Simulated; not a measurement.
# Ionising indium step by step, In to In¹⁶⁺

Aim: the successive ionisation energies of indium, each ion in the ground configuration that NIST lists, set against the tabulated values. Each value is a difference of total energies (Δ-SCF).

The numbers are computed with a radial shooting solver on a logarithmic mesh, Libxc functionals (Dirac Kohn-Sham, BLYP, spin-unpolarised, spherical densities, finite nucleus; open shells fill j = l - 1/2 first), except any that are marked as measured or tabulated.

## (1) The system

```
element             : indium (Z = 49)
charges             : 0 to 16
first configuration : [Kr] 4d10 5s2 5p1
last configuration  : [Ar] 3d10 4s2 4p3
```

## (2) In, [Kr] 4d10 5s2 5p1

Input:

```text
Z 49
configuration [Kr] 4d10 5s2 5p1
relativity Dirac
functional b88,lyp
spin unpolarised
j_filling energy
nucleus finite rms 4.6156 fm
c 137.035999084
```

## (3) In⁺, [Kr] 4d10 5s2

Input: that of step 2 with these lines changed.

```diff
@@ -1,3 +1,3 @@
 Z 49
-configuration [Kr] 4d10 5s2 5p1
+configuration [Kr] 4d10 5s2 5p0 6s0
 relativity Dirac
```

## (4) In²⁺, [Kr] 4d10 5s1

Input: that of step 3 with these lines changed.

```diff
@@ -1,3 +1,3 @@
 Z 49
-configuration [Kr] 4d10 5s2 5p0 6s0
+configuration [Kr] 4d10 5s1
 relativity Dirac
```

## (5) In³⁺, [Kr] 4d10

Input: that of step 4 with these lines changed.

```diff
@@ -1,3 +1,3 @@
 Z 49
-configuration [Kr] 4d10 5s1
+configuration [Kr] 4d10 5s0 5p0
 relativity Dirac
```

## (6) In⁴⁺, [Kr] 4d9

Input: that of step 5 with these lines changed.

```diff
@@ -1,3 +1,3 @@
 Z 49
-configuration [Kr] 4d10 5s0 5p0
+configuration [Kr] 4d9
 relativity Dirac
```

## (7) In⁵⁺, [Kr] 4d8

Input: that of step 6 with these lines changed.

```diff
@@ -1,3 +1,3 @@
 Z 49
-configuration [Kr] 4d9
+configuration [Kr] 4d8
 relativity Dirac
```

## (8) In⁶⁺, [Kr] 4d7

Input: that of step 7 with these lines changed.

```diff
@@ -1,3 +1,3 @@
 Z 49
-configuration [Kr] 4d8
+configuration [Kr] 4d7
 relativity Dirac
```

## (9) In⁷⁺, [Kr] 4d6

Input: that of step 8 with these lines changed.

```diff
@@ -1,3 +1,3 @@
 Z 49
-configuration [Kr] 4d7
+configuration [Kr] 4d6 5s0 5p0
 relativity Dirac
```

## (10) In⁸⁺, [Kr] 4d5

Input: that of step 9 with these lines changed.

```diff
@@ -1,3 +1,3 @@
 Z 49
-configuration [Kr] 4d6 5s0 5p0
+configuration [Kr] 4d5
 relativity Dirac
```

## (11) In⁹⁺, [Kr] 4d4

Input: that of step 10 with these lines changed.

```diff
@@ -1,3 +1,3 @@
 Z 49
-configuration [Kr] 4d5
+configuration [Kr] 4d4 5s0 5p0
 relativity Dirac
```

## (12) In¹⁰⁺, [Kr] 4d3

Input: that of step 11 with these lines changed.

```diff
@@ -1,3 +1,3 @@
 Z 49
-configuration [Kr] 4d4 5s0 5p0
+configuration [Kr] 4d3
 relativity Dirac
```

## (13) In¹¹⁺, [Kr] 4d2

Input: that of step 12 with these lines changed.

```diff
@@ -1,3 +1,3 @@
 Z 49
-configuration [Kr] 4d3
+configuration [Kr] 4d2 5s0 5p0
 relativity Dirac
```

## (14) In¹²⁺, [Kr] 4d1

Input: that of step 13 with these lines changed.

```diff
@@ -1,3 +1,3 @@
 Z 49
-configuration [Kr] 4d2 5s0 5p0
+configuration [Kr] 4d1
 relativity Dirac
```

## (15) In¹³⁺, [Kr]

Input: that of step 14 with these lines changed.

```diff
@@ -1,3 +1,3 @@
 Z 49
-configuration [Kr] 4d1
+configuration [Kr]
 relativity Dirac
```

## (16) In¹⁴⁺, [Ar] 3d10 4s2 4p5

Input: that of step 15 with these lines changed.

```diff
@@ -1,3 +1,3 @@
 Z 49
-configuration [Kr]
+configuration [Ar] 3d10 4s2 4p5
 relativity Dirac
```

## (17) In¹⁵⁺, [Ar] 3d10 4s2 4p4

Input: that of step 16 with these lines changed.

```diff
@@ -1,3 +1,3 @@
 Z 49
-configuration [Ar] 3d10 4s2 4p5
+configuration [Ar] 3d10 4s2 4p4 5s0 4d0
 relativity Dirac
```

## (18) In¹⁶⁺, [Ar] 3d10 4s2 4p3

Input: that of step 17 with these lines changed.

```diff
@@ -1,3 +1,3 @@
 Z 49
-configuration [Ar] 3d10 4s2 4p4 5s0 4d0
+configuration [Ar] 3d10 4s2 4p3 5s0 4d0
 relativity Dirac
```

**Question.** What will these runs give? Wanted: for each run, species; configuration; Δ-SCF; −ε(HOMO); NIST; error.

The runs gave:

```csv
species,configuration,Δ-SCF (eV),−ε(HOMO) (eV),NIST (eV),error (%)
In,[Kr] 4d10 5s2 5p1,5.566,2.585,5.786 (exp.),-3.8
In⁺,[Kr] 4d10 5s2,19.322,14.951,18.870 (exp.),+2.4
In²⁺,[Kr] 4d10 5s1,28.534,23.815,28.044 (exp.),+1.7
In³⁺,[Kr] 4d10,55.859,47.391,55.45 (exp.),+0.7
In⁴⁺,[Kr] 4d9,73.587,64.531,69 (semi-emp.),+6.2
In⁵⁺,[Kr] 4d8,92.406,82.824,90 (theory),+2.7
In⁶⁺,[Kr] 4d7,112.21,102.15,109 (theory),+2.9
In⁷⁺,[Kr] 4d6,132.93,122.43,130 (theory),+2.2
In⁸⁺,[Kr] 4d5,154.50,143.58,156 (theory),-1.0
In⁹⁺,[Kr] 4d4,178.24,166.85,178 (theory),+0.1
In¹⁰⁺,[Kr] 4d3,201.53,189.76,201 (theory),+0.3
In¹¹⁺,[Kr] 4d2,225.56,213.42,226 (theory),-0.2
In¹²⁺,[Kr] 4d1,250.30,237.81,249 (theory),+0.5
In¹³⁺,[Kr],342.38,328.86,341 (theory),+0.4
In¹⁴⁺,[Ar] 3d10 4s2 4p5,369.74,355.99,368 (theory),+0.5
In¹⁵⁺,[Ar] 3d10 4s2 4p4,397.54,383.57,396 (theory),+0.4
```

Reference values: NIST Atomic Spectra Database (exp. measured, semi-emp. semi-empirical, theory a theoretical value adopted there). The steepest step, after dividing by the final charge, comes at In⁺ in [Kr] 4d10 5s2, where the value goes from 5.566 to 19.322 eV. There the highest level belongs to another shell. Against the measured or semi-empirical entries the Δ-SCF values err by +1.5 % on average (signed), at worst +6.2 % (In⁴⁺). Minus the highest eigenvalue gives 46 to 96 % of the Δ-SCF value along the ladder. Spin polarisation and multiplet splitting are left out, so open shells lie too high by an amount that depends on their filling.

**Sources of the measured values.**

NIST Atomic Spectra Database reports: ionisation energy of In 5.78636 eV; ionisation energy of In⁺ 18.8704 eV; ionisation energy of In²⁺ 28.0441 eV; ionisation energy of In³⁺ 55.45 ± 0.04 eV.

Timing: 17 timed runs behind this needed 0.1 to 0.14 s of wall time each (median 0.12 s), on one thread (processor not recorded).
